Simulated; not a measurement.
# SiO2: Re on a Si site, part 2 of 4

Aim: put Re on a Si site into a supercell of SiO2 (Ima2 host), relax it, and see where its spin, its levels and any extra charge sit.

DFT PBE, scalar-relativistic, plane waves, PAW.

### 3 Relaxing the defect cell

Atoms within 3.2 Å of the site are nudged at random by about 0.03 Å, and the nearest get small starting moments, so that symmetry and spin can break.

input.yaml, as its differences from that of step 2:

```diff
@@ -6,3 +6,3 @@
   atoms:
-    - { symbol: Si, position: [0.10183, 0.3566, 0.25] }
+    - { symbol: Re, position: [0.09920964, 0.3615962522, 0.2503722878], spin: 0.5 }
     - { symbol: Si, position: [0.60183, 0.8566, 0.0] }
@@ -12,5 +12,5 @@
     - { symbol: Si, position: [0.39817, 0.1434, 0.5] }
-    - { symbol: Si, position: [0.89817, 0.6434, 0.25] }
+    - { symbol: Si, position: [0.9020082573, 0.638692192, 0.248931217] }
     - { symbol: Si, position: [0.89817, 0.6434, 0.75] }
-    - { symbol: Si, position: [0.39817, 0.3566, 0.25] }
+    - { symbol: Si, position: [0.3967896326, 0.365210813, 0.2486083118] }
     - { symbol: Si, position: [0.89817, 0.8566, 0.0] }
@@ -18,7 +18,7 @@
     - { symbol: Si, position: [0.89817, 0.8566, 0.5] }
-    - { symbol: Si, position: [0.10183, 0.1434, 0.0] }
-    - { symbol: Si, position: [0.10183, 0.1434, 0.5] }
+    - { symbol: Si, position: [0.1079982532, 0.1423621926, -0.0064530033] }
+    - { symbol: Si, position: [0.1028031875, 0.1459377412, 0.5010225425] }
     - { symbol: Si, position: [0.60183, 0.6434, 0.25] }
     - { symbol: Si, position: [0.60183, 0.6434, 0.75] }
-    - { symbol: O, position: [0.07933, 0.19059, 0.342385] }
+    - { symbol: O, position: [0.0779004347, 0.1907829028, 0.341453873], spin: 0.5 }
     - { symbol: O, position: [0.57933, 0.69059, 0.092385] }
@@ -34,3 +34,3 @@
     - { symbol: O, position: [0.92067, 0.69059, 0.592385] }
-    - { symbol: O, position: [0.07933, 0.30941, 0.092385] }
+    - { symbol: O, position: [0.0803231187, 0.3164969515, 0.0882848125], spin: 0.5 }
     - { symbol: O, position: [0.07933, 0.30941, 0.592385] }
@@ -38,3 +38,3 @@
     - { symbol: O, position: [0.57933, 0.80941, 0.842385] }
-    - { symbol: O, position: [0.25, 0.42453, 0.270785] }
+    - { symbol: O, position: [0.2547687974, 0.4289559472, 0.2674725218], spin: 0.5 }
     - { symbol: O, position: [0.75, 0.92453, 0.020785] }
@@ -47,3 +47,3 @@
     - { symbol: O, position: [0.5, 0.0, 0.047155] }
-    - { symbol: O, position: [0.0, 0.5, 0.297155] }
+    - { symbol: O, position: [-0.0045284045, 0.4969099127, 0.2962603885], spin: 0.5 }
     - { symbol: O, position: [0.5, 0.0, 0.547155] }
@@ -54,2 +54,4 @@
     - { symbol: O, position: [0.5, 0.5, 0.797155] }
+magnetization:
+  spin_polarized: true
 basis:
@@ -67,5 +69,10 @@
   stress: false
-  eigenvalues: true
+  eigenvalues: false
   bader: false
-  write_density: true
+  write_density: false
   volumetric_format: npy
+  populations: true
+relax:
+  adjacent_minimum: "off"
+  max_steps: 30
+  f_tol: 0.05
```

On the command line:

```
dft run input.yaml --threads 4 --pin off --max-ram 10240MiB --backend cpu --events-out ev --progress --plain --runs-dir out
```

Output:

```text
settings of this run that can trade accuracy for cost: output.eigenvalues: false. Do not mix this run's numbers with those of runs without the same settings; the input reference describes each key
Warning: RAYON_NUM_THREADS=4 ignored (pool sized by the plan → 4); use --threads N
Engine: dft, x86_64-unknown-linux-gnu
[... 1 set-up line as earlier in the session ...]
Pseudopotential: Re, paw, valence charge 15, recommended cutoff 420 eV (normal), Re.paw
[... 3 set-up lines as earlier in the session ...]
  parameter kappa = 0.804
  parameter beta = 0.06672455060314922
  exchange = pbe_x(kappa = kappa, mu = beta*pi^2/3)
  correlation = pbe_c(beta = beta)
Crystal: 48 atoms, lattice volume = 805.985 Å³
Basis set: ecut = 420 eV, 15793 PW (Γ), exchange–correlation on 144×108×144 points (8 copies of the dense FFT grid, shifted against one another)
Bands: 183, of which v1, the nominal top of the filled ones, is band 134 counted from 1 (133 counted from 0)
Symmetry: 1 space group operations
Space group: P1 (ITA 1), of the structure as read, at distance tolerance 9.3e-5 Å
Magnetic group: BNS 1.1 (UNI 1), of the structure as read, at distance tolerance 9.3e-5 Å
k-points: 2
Non-local potential: Re, projectors of the file, l = 0: 3, l = 1: 2, l = 2: 2, l = 3: 1
Non-local potential: Si, projectors of the file, l = 0: 2, l = 1: 2, l = 2: 2
Non-local potential: O, projectors of the file, l = 0: 2, l = 1: 2, l = 2: 1
PAW form: soft (Blöchl's): semilocal exchange-correlation on the pseudo side does not see the compensation charge
PAW one-centre angular grid: Re, 590 points (default); XC on 64 Gauss nodes
PAW one-centre angular grid: Si, 110 points (default); XC on 64 Gauss nodes
PAW one-centre angular grid: O, 110 points (default); XC on 64 Gauss nodes
Initial density: superposition of atomic densities (chi_scale 0.1, normalization cell, long waves kept (reshape's long-wave potential 0.44 eV rms))
Starting moments: Σ|m| = 2.5 μB on 5 of 48 sites
Initial wavefunctions: pseudopotential atomic-orbital guess
Functional: x = pbe(κ = 0.804, μ = 0.2195149727645171), c = pbe(β = 0.06672455060314922)
SCF iter   1: F=—  HF=-38603.484594 eV  |F-HF|=—  |Δ(HF+E_count)|=         —  Δρ=5.59e-2 (↑5.42e-2 ↓5.59e-2)  dr2=9.33e1  dr2_m=5.52e-1  M=1.000 μB ∫|m|=1.110 μB  β_m=0.30  ethr=3.10e-3  ⟨swp⟩=6.0  Hψ=3169  notcnv=0  defer=77
Mixer restart at iter 1: flushing history
preconditioner: auto → Resta (q_TF=auto, 2.269 Å⁻¹)  ε∞=2.8  [insulator: Δε(μ)=0.117 eV  Ē_g=13.523 eV  σ=0.050 eV  W_gap=0.90  n_scr=160 (ndim 8)  ℏωp=18.3 eV  f_vac=0.250  D(μ)=5.48/eV (n_scr^D=18)  ε∞_Penn≈2.8]
spin=Collinear: Resta preconditioning applied to the charge; magnetization (m = ρ↑ − ρ↓) channel mixes plain (no charge-response kernel on spin).
SCF iter   2: F=—  HF=-38593.825906 eV  |F-HF|=—  |Δ(HF+E_count)|=    9.66e0  Δρ=2.79e-2 (↑2.56e-2 ↓2.79e-2)  dr2=2.25e1  dr2_m=3.15e-1  M=1.000 μB ∫|m|=1.081 μB  β_m=0.42  ethr=3.10e-3  ⟨swp⟩=3.0  Hψ=1410  notcnv=0  defer=178
SCF iter   3: F=—  HF=-38599.559304 eV  |F-HF|=—  |Δ(HF+E_count)|=    5.73e0  Δρ=1.20e-2 (↑1.10e-2 ↓1.20e-2)  dr2=2.57e0  dr2_m=8.28e-2  M=1.001 μB ∫|m|=1.111 μB  β_m=0.64  ethr=3.10e-3  ⟨swp⟩=3.0  Hψ=1418  notcnv=0  defer=174
SCF iter   4: F=—  HF=-38601.414547 eV  |F-HF|=—  |Δ(HF+E_count)|=    1.86e0  Δρ=2.39e-3 (↑2.04e-3 ↓2.39e-3)  dr2=1.15e-1  dr2_m=1.04e-2  M=1.165 μB ∫|m|=1.292 μB  β_m=0.77  ethr=9.63e-4  ⟨swp⟩=3.2  Hψ=1277  notcnv=0  defer=170
SCF iter   5: F=—  HF=-38601.471393 eV  |F-HF|=—  |Δ(HF+E_count)|=         —  Δρ=1.47e-3 (↑8.64e-4 ↓1.47e-3)  dr2=2.70e-2  dr2_m=5.56e-3  M=1.324 μB ∫|m|=1.411 μB  β_m=0.77  ethr=4.30e-5  ⟨swp⟩=2.0  Hψ=1400  notcnv=0  defer=170
SCF iter   6: F=—  HF=-38601.477083 eV  |F-HF|=—  |Δ(HF+E_count)|=   5.69e-3  Δρ=6.41e-4 (↑4.56e-4 ↓6.41e-4)  dr2=1.15e-2  dr2_m=3.15e-4  M=1.244 μB ∫|m|=1.366 μB  β_m=0.70  ethr=1.01e-5  ⟨swp⟩=2.5  Hψ=1292  notcnv=0  defer=170
SCF iter   7: F=—  HF=-38601.477598 eV  |F-HF|=—  |Δ(HF+E_count)|=   5.15e-4  Δρ=1.21e-4 (↑1.08e-4 ↓1.21e-4)  dr2=6.61e-4  dr2_m=3.05e-5  M=1.279 μB ∫|m|=1.389 μB  β_m=0.84  ethr=4.30e-6  ⟨swp⟩=2.0  Hψ=1212  notcnv=0  defer=170
SCF iter   8: F=—  HF=-38601.477993 eV  |F-HF|=—  |Δ(HF+E_count)|=   3.95e-4  Δρ=9.91e-5 (↑6.91e-5 ↓9.91e-5)  dr2=3.54e-4  dr2_m=9.46e-6  M=1.272 μB ∫|m|=1.384 μB  β_m=0.89  ethr=2.48e-7  ⟨swp⟩=2.5  Hψ=1008  notcnv=0  defer=170
SCF iter   9: F=—  HF=-38601.478089 eV  |F-HF|=—  |Δ(HF+E_count)|=   9.63e-5  Δρ=6.43e-5 (↑6.03e-5 ↓6.43e-5)  dr2=9.29e-5  dr2_m=1.32e-6  M=1.278 μB ∫|m|=1.389 μB  β_m=0.72  ethr=1.33e-7  ⟨swp⟩=2.5  Hψ=1262  notcnv=0  defer=170
SCF iter  10: F=—  HF=-38601.478082 eV  |F-HF|=—  |Δ(HF+E_count)|=   7.19e-6  Δρ=4.64e-5 (↑8.86e-6 ↓4.64e-5)  dr2=2.88e-5  dr2_m=4.02e-6  M=1.281 μB ∫|m|=1.391 μB  β_m=0.86  ethr=2.34e-8  ⟨swp⟩=2.0  Hψ=2405  notcnv=0
SCF iter  11: F=-38601.478084 eV  HF=-38601.478086 eV  |F-HF|=2.52e-6  |Δ(HF+E_count)|=   4.44e-6  Δρ=1.94e-5 (↑5.60e-6 ↓1.94e-5)  dr2=3.90e-6  dr2_m=6.81e-7  M=1.279 μB ∫|m|=1.390 μB  ethr=1.08e-8  ⟨swp⟩=3.0  Hψ=1716  notcnv=0
SCF 1 converged in 11 iterations: F = -38601.478084 eV  dr2 = 3.90e-6
relax step   1: F+E_penalty+E_count = -38601.47808355 eV  Δ(F+E_penalty+E_count) = +0.000e0 eV  max|allowed force component| = 1.297e1 eV/Å  Δτ_max = 0.0000 Å  (11 SCF iters, dr2 threshold 6.25e-5 eV, accepted)
[... from here on, the SCF cycles and remarks between the steps are left out, and one step in 2 is shown ...]
relax step   2: F+E_penalty+E_count = -38607.53479916 eV  Δ(F+E_penalty+E_count) = -6.057e0 eV  max|allowed force component| = 3.294e0 eV/Å  Δτ_max = 0.1849 Å  (10 SCF iters, dr2 threshold 1.00e-4 eV, accepted)
relax step   4: F+E_penalty+E_count = -38608.90859383 eV  Δ(F+E_penalty+E_count) = -3.672e-1 eV  max|allowed force component| = 4.584e-1 eV/Å  Δτ_max = 0.2000 Å  (10 SCF iters, dr2 threshold 5.89e-5 eV, accepted)
relax step   6: F+E_penalty+E_count = -38609.19659546 eV  Δ(F+E_penalty+E_count) = -7.924e-2 eV  max|allowed force component| = 2.527e-1 eV/Å  Δτ_max = 0.1431 Å  (7 SCF iters, dr2 threshold 7.60e-5 eV, accepted)
relax step   8: F+E_penalty+E_count = -38609.37147884 eV  Δ(F+E_penalty+E_count) = -1.099e-1 eV  max|allowed force component| = 2.402e-1 eV/Å  Δτ_max = 0.2000 Å  (9 SCF iters, dr2 threshold 8.01e-6 eV, accepted)
relax step  10: F+E_penalty+E_count = -38609.46492828 eV  Δ(F+E_penalty+E_count) = -5.592e-2 eV  max|allowed force component| = 4.348e-1 eV/Å  Δτ_max = 0.1950 Å  (9 SCF iters, dr2 threshold 8.04e-5 eV, accepted)
relax step  12: F+E_penalty+E_count = -38609.59470951 eV  Δ(F+E_penalty+E_count) = +1.779e-2 eV  max|allowed force component| = 4.557e-1 eV/Å  Δτ_max = 0.2000 Å  (9 SCF iters, dr2 threshold 1.99e-5 eV, rejected (line search))
relax step  14: F+E_penalty+E_count = -38609.64846058 eV  Δ(F+E_penalty+E_count) = -3.008e-3 eV  max|allowed force component| = 2.456e-1 eV/Å  Δτ_max = 0.1000 Å  (11 SCF iters, accepted)
relax step  16: F+E_penalty+E_count = -38609.65111413 eV  Δ(F+E_penalty+E_count) = -1.213e-7 eV  max|allowed force component| = 3.131e-2 eV/Å  Δτ_max = 0.0000 Å  (4 SCF iters, accepted)
SCF converged after 4 iterations
Magnetization: 1.0000 μB (134.0000 up, 133.0000 down)
Absolute magnetization: 1.1103 μB (∫|ρ↑−ρ↓|, with the PAW one-centre terms)
Spin contamination: 0.0051 ħ² per cell (⟨S²⟩ above its minimum at these occupations)
Per-site moments (μB) at R_I (Å): [(0.39544931958694224, 0.7609578626985796), (9.710520417734365e-6, 0.6652962194824561), (3.6943352336152606e-5, 0.6682990629348217), (2.178791616377002e-6, 0.6690892192467957), (0.00011213739867949571, 0.6677375884217135), (9.223781065872049e-6, 0.6699841515454013), (0.0007449622835275516, 0.6691051114484641), (1.3717739546079296e-5, 0.6679932630541972), (0.0016548949150570142, 0.6709898764641424), (0.00022672091377808512, 0.6657478479987504), (-3.0956084307945483e-7, 0.6683249045138955), (2.7817856899964124e-5, 0.6680175809466364), (0.0019924107025241448, 0.6646704728544603), (0.0024330080915767444, 0.6701638349892385), (0.00016838267336823128, 0.6684659774479544), (-6.265936830317762e-8, 0.6671738573639008), (0.028944633667592288, 0.6820617439229764), (3.511250032707023e-6, 0.6705925646082804), (0.0002526398181833478, 0.6701640677682761), (-6.065711813526367e-7, 0.6706422325382544), (0.005945134257819692, 0.6709898764641424), (-3.7327593165845425e-5, 0.6711036862358133), (0.00015563044547183883, 0.6702021537596974), (6.293591859462324e-5, 0.6686009643042313), (-0.0005794005974719703, 0.6699841515454013), (0.00032482561856386283, 0.6691051114484641), (0.00012115229844730182, 0.6719882804394944), (-5.1436561748073385e-5, 0.6717889747756862), (0.038430322777872096, 0.6646704728544603), (0.0004439995171550251, 0.6701638349892385), (0.00015968211052728602, 0.6716221662594074), (7.551507271746864e-6, 0.6691280586064455), (0.043569513846697716, 0.6790584795952337), (3.714785119389942e-5, 0.673276091912871), (3.6978370341697647e-6, 0.6745372606461808), (1.108365985187415e-5, 0.6748116841330749), (-0.0001421924588626238, 0.6758515884514543), (-0.0002720224959444587, 0.6767058375565842), (0.001407980908142546, 0.6736917131882102), (4.697372873528033e-8, 0.6759526797348269), (0.00018655229212077384, 0.6652962194824561), (0.002241856512693577, 0.6837204734751965), (-2.2259183763490852e-5, 0.6690892192467957), (1.2686025035089033e-5, 0.6679932630541972), (0.002344155084226736, 0.6657478479987504), (-0.00021169079177825258, 0.6680175809466364), (3.026059585136671e-5, 0.6684659774479544), (1.2268891164731104e-6, 0.6671738573639008)]
Free energy (F): -38609.651114 eV
Harris-Foulkes:  -38609.651114 eV  (|F-HF|=2.98e-9)
Internal energy: -38609.651114 eV  (E = F + TS)
E sigma→0 (E₀):  -38609.651114 eV
Fermi energy:    3.868614 eV
--- Per-component energies (eV) ---
  E_band       = -2055.250047
  E_kinetic    = 6906.616916
  E_local      = -24370.085304  (includes V_loc(G=0)·N_el)
  E_nonlocal   = 1945.977311
  E_hartree    = 9429.771941
  E_xc         = -3607.605991
  E_vxc        = -4038.059252  (∫ρ·V_xc dr)
  E_paw        = -21439.982069  (= ΣΔE_a)
  E_vpaw       = -1359.324019  (= ΣTr[D̂ρ^β])
  E_aug_tail   = 0.082055  (compensation charges beyond the density's cutoff)
  E_ewald      = -7474.425973
  E_smearing   = -0.000000  (= −TS)
  E_closure    = -0.000000  (closes the sum)
  Σ components = -38609.651114   (vs F -38609.651114, Δ=0.00e0)
--- Forces (eV/Å), atoms counted from 1 ---
  atom   1  Re     0.00409952    -0.01968724    -0.01975392
  atom   2  Si     0.01129280    -0.00871021    -0.00170269
  atom   3  Si     0.00091950     0.00711134    -0.01546839
  atom   4  Si     0.00342568    -0.00339378    -0.00491913
  atom   5  Si     0.02701492     0.00693812    -0.00110479
  atom   6  Si    -0.01218754    -0.00335314     0.01224468
  atom   7  Si     0.00237283    -0.00042575     0.01462429
  atom   8  Si    -0.00935723     0.00211951     0.00375475
  atom   9  Si     0.02843683    -0.01051537     0.00501049
  atom  10  Si    -0.00056618     0.00179011    -0.00999013
  atom  11  Si     0.00106273    -0.00192387    -0.00568473
  atom  12  Si    -0.00356351    -0.00137819    -0.00539890
  atom  13  Si    -0.01146903    -0.01215681    -0.02032766
  atom  14  Si     0.00228235    -0.00087575    -0.01362151
  atom  15  Si     0.00484384    -0.00293474     0.00279374
  atom  16  Si     0.00465147     0.00619206     0.00281847
  atom  17  O      0.00975221     0.00451830    -0.02013289
  atom  18  O     -0.00498506    -0.00070113    -0.00320534
  atom  19  O     -0.00865737     0.01028619     0.03131199
  atom  20  O     -0.00004702    -0.00501133     0.00096282
  atom  21  O     -0.02150125    -0.00100432    -0.00465413
  atom  22  O     -0.00325843    -0.00019175    -0.00436685
  atom  23  O      0.00345437    -0.01287449    -0.00355295
  atom  24  O     -0.00284950     0.01108079     0.00340727
  atom  25  O      0.00118493     0.01110364     0.00139875
  atom  26  O      0.00191484    -0.00372746     0.00383371
  atom  27  O      0.00734138    -0.00876574     0.00021810
  atom  28  O      0.00131907    -0.00262904    -0.00137002
  atom  29  O     -0.00791769    -0.00881675     0.00581422
  atom  30  O      0.00608210    -0.00005206     0.01717331
  atom  31  O     -0.00245312     0.00544098     0.00337802
  atom  32  O      0.00304426    -0.00067922     0.00015743
  atom  33  O     -0.01099095     0.01208613     0.01970879
  atom  34  O     -0.00520754     0.00141953    -0.00015825
  atom  35  O     -0.00175928    -0.00597394     0.00520813
  atom  36  O     -0.00343543    -0.00003077    -0.00417377
  atom  37  O     -0.02651177     0.00404321    -0.00065195
  atom  38  O      0.01778608     0.00025195     0.00221994
  atom  39  O     -0.00595527     0.00993614     0.00018733
  atom  40  O      0.00423008    -0.00707224    -0.00153667
  atom  41  O     -0.00624668     0.00467412     0.00559902
  atom  42  O     -0.00120357     0.02641433    -0.01460290
  atom  43  O     -0.00233162     0.00191305     0.00039597
  atom  44  O      0.01191663    -0.00351579    -0.00329314
  atom  45  O      0.00544377     0.00072590     0.00235765
  atom  46  O      0.00021467    -0.00093013     0.01691818
  atom  47  O     -0.00933447    -0.00550969    -0.00100699
  atom  48  O     -0.00230493     0.00480537    -0.00080834
  max |Σ_I F_I| component: 1.10e-5 eV/Å
--- Relaxed structure (16 steps of the walk, 15 accepted, 0 SCFs on fresh bases) ---
  F+E_penalty+E_count = -38609.65111413 eV   max|allowed force component| = 3.131e-2 eV/Å
  atoms:
    - { symbol: Re, position: [0.12388582475632416, 0.42010326807713533, 0.27182260906224115] }
    - { symbol: Si, position: [0.5976679133563237, 0.8188303593933958, 0.0024282835803188436] }
    - { symbol: Si, position: [0.1218269829270951, 0.3937162910850407, 0.7533812793786323] }
    - { symbol: Si, position: [0.5752297750860526, 0.8261403750736036, 0.498913588590533] }
    - { symbol: Si, position: [0.38737806547274145, 0.09386499312244673, -0.009749367108409289] }
    - { symbol: Si, position: [0.36429928880502754, 0.10849897367177662, 0.4863554210245091] }
    - { symbol: Si, position: [0.9111086362383441, 0.7000226846351367, 0.2668864532898638] }
    - { symbol: Si, position: [0.9099476795011119, 0.6722279277096831, 0.7480567724531948] }
    - { symbol: Si, position: [0.42126607664828297, 0.3296431668541609, 0.235615533368229] }
    - { symbol: Si, position: [0.8864745377027871, 0.8899652409901321, 0.005561416048137321] }
    - { symbol: Si, position: [0.41190735298692704, 0.3172649004606987, 0.7442602631232372] }
    - { symbol: Si, position: [0.8626657495256171, 0.9091554142325039, 0.5099525886187672] }
    - { symbol: Si, position: [0.10266053092511836, 0.1579389875147866, -0.00034150409854927417] }
    - { symbol: Si, position: [0.0705632690778732, 0.17956146099690706, 0.5009133994080296] }
    - { symbol: Si, position: [0.6297062111597147, 0.5995066907294108, 0.2530419611090078] }
    - { symbol: Si, position: [0.6198362682543759, 0.6009320901200099, 0.7471640327991546] }
    - { symbol: O, position: [0.026094419415402064, 0.24334979077659444, 0.3489291432389056] }
    - { symbol: O, position: [0.6043888817685752, 0.6517908617035214, 0.09667162808524395] }
    - { symbol: O, position: [0.07535639832276089, 0.24265756020912607, 0.8526810058164175] }
    - { symbol: O, position: [0.5787555673849969, 0.6618296652054569, 0.5964471763927027] }
    - { symbol: O, position: [0.42736960364471793, 0.2555952658496888, 0.0827986776629899] }
    - { symbol: O, position: [0.41043714118229463, 0.25939581718927046, 0.5868600736807644] }
    - { symbol: O, position: [0.8894247294768914, 0.8738568159679224, 0.3498888070987156] }
    - { symbol: O, position: [0.91061601891465, 0.8312095057125183, 0.8509947684106622] }
    - { symbol: O, position: [0.3973869504971058, 0.16764817808719654, 0.3332939402699204] }
    - { symbol: O, position: [0.9335973354552155, 0.740292669552471, 0.10816420798584579] }
    - { symbol: O, position: [0.4198349590208153, 0.14676208366585766, 0.8348401552942833] }
    - { symbol: O, position: [0.9124976643175022, 0.7453583355187551, 0.5946395244255863] }
    - { symbol: O, position: [0.1405798406682121, 0.29686225370439473, 0.11126633058063777] }
    - { symbol: O, position: [0.0898466210371404, 0.3421575615168801, 0.5980077797019705] }
    - { symbol: O, position: [0.5747915581165486, 0.7537321219048475, 0.34529755559313546] }
    - { symbol: O, position: [0.5832837377518004, 0.7554889605122551, 0.8476009257634565] }
    - { symbol: O, position: [0.30472862319549715, 0.47150008049324643, 0.249121977202084] }
    - { symbol: O, position: [0.730939046891109, 0.9295870868550385, 0.025572242311865424] }
    - { symbol: O, position: [0.2785515875400615, 0.4262322638080592, 0.7743097427811947] }
    - { symbol: O, position: [0.7056806554122659, 0.941106053134508, 0.5298730837614141] }
    - { symbol: O, position: [0.2330899564817302, 0.038190086356271614, -0.004013821241701288] }
    - { symbol: O, position: [0.20670928548326908, 0.07028934880666736, 0.49955286669377263] }
    - { symbol: O, position: [0.7862122138787129, 0.5737582675651851, 0.28416795068962997] }
    - { symbol: O, position: [0.7763290748141778, 0.5598657326414723, 0.7630176339799214] }
    - { symbol: O, position: [0.4715768536394095, -0.06771702530603602, 0.03830396385032245] }
    - { symbol: O, position: [0.043144531051183, 0.612462479432571, 0.33395046081655094] }
    - { symbol: O, position: [0.44356816206738287, -0.06345514918956201, 0.5213692501606143] }
    - { symbol: O, position: [0.03974420817320486, 0.5639178991455568, 0.7831258370095132] }
    - { symbol: O, position: [-0.02900534173178087, 0.05616245509688817, 0.03899723464709739] }
    - { symbol: O, position: [-0.05254459102580976, 0.07060790991428588, 0.5574118904121149] }
    - { symbol: O, position: [0.5581777556582967, 0.42050904908542713, 0.2783569073790047] }
    - { symbol: O, position: [0.5391953059729421, 0.4306380956168365, 0.7791613004984668] }
--- Löwdin populations: 48 sites ---
  site symbol       q [e]    m [muB]
     0     Re     13.6294     0.7716
     1     Si      2.2004     0.0001
     2     Si      2.1981    -0.0000
     3     Si      2.1995    -0.0000
     4     Si      2.2007     0.0005
     5     Si      2.2020    -0.0002
     6     Si      2.2393     0.0066
     7     Si      2.1993     0.0000
     8     Si      2.2264     0.0093
     9     Si      2.1989     0.0003
    10     Si      2.2013     0.0000
    11     Si      2.2073     0.0002
    12     Si      2.2182     0.0095
    13     Si      2.2463     0.0045
    14     Si      2.2032     0.0004
    15     Si      2.1978    -0.0000
    16      O      6.6586     0.0414
    17      O      6.7939    -0.0000
    18      O      6.7948     0.0003
    19      O      6.7944    -0.0000
    20      O      6.7891     0.0067
    21      O      6.7933    -0.0000
    22      O      6.7880     0.0002
    23      O      6.7939     0.0001
    24      O      6.7934    -0.0005
    25      O      6.7876     0.0004
    26      O      6.7914     0.0001
    27      O      6.7933    -0.0000
    28      O      6.7007     0.0556
    29      O      6.7978     0.0007
    30      O      6.7925     0.0002
    31      O      6.7953     0.0000
    32      O      6.6907     0.0624
    33      O      6.7854     0.0000
    34      O      6.7861     0.0000
    35      O      6.7837     0.0000
    36      O      6.7814    -0.0003
    37      O      6.7842    -0.0003
    38      O      6.7818     0.0018
    39      O      6.7858     0.0000
    40      O      6.7802     0.0002
    41      O      6.6397     0.0060
    42      O      6.7796    -0.0000
    43      O      6.7809     0.0000
    44      O      6.7792     0.0031
    45      O      6.7773    -0.0003
    46      O      6.7764     0.0001
    47      O      6.7803     0.0000
  spilling = 0.013113 (of n_electrons = 267.000000)
settings of this run that can trade accuracy for cost: output.eigenvalues: false. Do not mix this run's numbers with those of runs without the same settings; the input reference describes each key
```

It took 77 s on 4 threads of AMD EPYC 9R45 (Zen 5), shared host; peak memory 2.7 GiB.

```csv
step,energy from step 1 (eV),largest force component (eV/Å)
1,0.000,12.975
2,-6.057,3.294
3,-7.063,0.956
4,-7.431,0.458
5,-7.639,0.575
6,-7.719,0.253
7,-7.784,0.204
8,-7.893,0.240
9,-7.931,0.284
10,-7.987,0.435
11,-8.134,0.248
12,-8.117,0.456
13,-8.167,0.082
14,-8.170,0.246
15,-8.173,0.031
16,-8.173,0.031
```

[end of part 2 of 4]
